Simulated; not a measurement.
Geometry optimisation, DFT PBEsol, scalar-relativistic, plane waves, PAW.

The input (input.yaml):

```yaml
crystal:
  lattice:
    - [6.44, 0.0, 0.0]
    - [0.0, 5.2, 0.0]
    - [0.0, 0.0, 18.506738]
  atoms:
    - { symbol: Zn, position: [0.25, 0.0, 0.0540344] }
    - { symbol: Zn, position: [0.0, 0.5, 0.1042612] }
    - { symbol: O, position: [0.25, 0.375, 0.0540344] }
    - { symbol: O, position: [0.0, 0.875, 0.1042612] }
    - { symbol: Zn, position: [0.0, 0.0, 0.2047147] }
    - { symbol: Zn, position: [0.25, 0.5, 0.2549415] }
    - { symbol: O, position: [0.0, 0.375, 0.2047147] }
    - { symbol: O, position: [0.25, 0.875, 0.2549415] }
    - { symbol: Zn, position: [0.25, 0.0, 0.3553951] }
    - { symbol: Zn, position: [0.5, 0.5, 0.4056219] }
    - { symbol: O, position: [0.25, 0.375, 0.3553951] }
    - { symbol: O, position: [0.5, 0.875, 0.4056219] }
    - { symbol: Zn, position: [0.75, 0.0, 0.0540344] }
    - { symbol: Zn, position: [0.5, 0.5, 0.1042612] }
    - { symbol: O, position: [0.75, 0.375, 0.0540344] }
    - { symbol: O, position: [0.5, 0.875, 0.1042612] }
    - { symbol: Zn, position: [0.5, 0.0, 0.2047147] }
    - { symbol: Zn, position: [0.75, 0.5, 0.2549415] }
    - { symbol: O, position: [0.5, 0.375, 0.2047147] }
    - { symbol: O, position: [0.75, 0.875, 0.2549415] }
    - { symbol: Zn, position: [0.75, 0.0, 0.3553951] }
    - { symbol: Zn, position: [1.0, 0.5, 0.4056219] }
    - { symbol: O, position: [0.75, 0.375, 0.3553951] }
    - { symbol: O, position: [1.0, 0.875, 0.4056219] }
    - { symbol: Si, position: [0.3812568, 0.4412345, 0.5266589], spin: 1.0 }
    - { symbol: H, position: [0.60067, 0.5258874, 0.5386545] }
    - { symbol: H, position: [0.2123562, 0.6342303, 0.5386545] }
    - { symbol: H, position: [0.3307441, 0.1635857, 0.5386545] }
magnetization:
  spin_polarized: true
basis:
  ecutwfc: 420.0
kpoints:
  mp_grid: { grid: [2, 2, 1] }
hamiltonian:
  xc: pbesol
  pseudopotentials: { kind: paw, paw: { folder: soft_1 } }
scf:
  occupations: { method: gaussian, width: 0.05 }
  lower_state_search: "off"
relax:
  f_tol: 0.03
  max_steps: 60
  adjacent_minimum: "off"
  constraints: [{ sites: [0, 1, 2, 3, 12, 13, 14, 15] }]
output:
  write_density: true
  write_potential: true
  elf: true
  volumetric_format: npy
```

Launched with:

```bash
$ dft run input.yaml --threads 4 --pin off --max-ram 10240MiB --backend cpu --events-out ev --progress --plain --runs-dir out
```

**Question.** Where does it end, and by what steps?

**Answer.** The run converged. The force dipped under the threshold on the way, but the program's further checks kept it going. Limits of this set-up: coarse k mesh, thin slab, slab without dipole correction, PAW files made for another functional. After 30 steps the energy has fallen by 2.546 eV; H26 moved furthest, 3.10 Å. Joined: O12–Si25 (3.27 → 1.69 Å).

| step | energy less start (eV) | largest force component (eV/Å) | accepted |
| --- | --- | --- | --- |
| 0 | 0.0000 | 1.175 | yes |
| 2 | -0.6244 | 0.292 | yes |
| 4 | -0.6372 | 0.406 | no |
| 6 | -0.6920 | 0.021 | yes |
| 8 | -0.7017 | 0.041 | yes |
| 10 | -0.7190 | 0.075 | yes |
| 12 | -0.7508 | 0.100 | yes |
| 14 | -0.8273 | 0.413 | yes |
| 16 | -1.1382 | 1.017 | yes |
| 18 | -1.6528 | 2.050 | yes |
| 20 | -2.2630 | 2.090 | yes |
| 22 | -2.4672 | 0.264 | yes |
| 24 | -2.5136 | 0.050 | yes |
| 26 | -2.5369 | 0.232 | yes |
| 28 | -2.5448 | 0.067 | yes |
| 30 | -2.5459 | 0.018 | yes |

```xyz
28
Lattice="6.4400 0.0000 0.0000 0.0000 5.2000 0.0000 0.0000 0.0000 18.5067" Properties=species:S:1:pos:R:3
Zn 1.610 0.000 1.000
Zn 0.000 2.600 1.930
O 1.610 1.950 1.000
O 0.000 4.550 1.930
Zn -0.001 0.052 3.763
Zn 1.607 2.697 4.676
O -0.001 2.009 3.877
O 1.621 4.661 4.793
Zn 1.501 0.150 6.605
Zn 3.217 2.805 7.304
O 1.594 2.100 6.670
O 3.220 4.763 7.670
Zn 4.830 0.000 1.000
Zn 3.220 2.600 1.930
O 4.830 1.950 1.000
O 3.220 4.550 1.930
Zn 3.221 0.064 3.762
Zn 4.832 2.697 4.679
O 3.220 2.019 3.879
O 4.819 4.661 4.797
Zn 4.940 0.150 6.610
Zn 6.440 2.926 7.321
O 4.843 2.100 6.675
O 6.442 4.754 7.652
Si 3.209 5.060 9.337
H 4.462 5.771 9.732
H 2.012 5.878 9.699
H 3.144 3.716 10.009
```

Whether the end is a true minimum wasn't checked by a vibrational analysis.

Run time: 6.6 min on 4 threads of Intel(R) Xeon(R) Platinum 8488C (Sapphire Rapids), with other jobs on the host, peak memory 2.2 GiB.
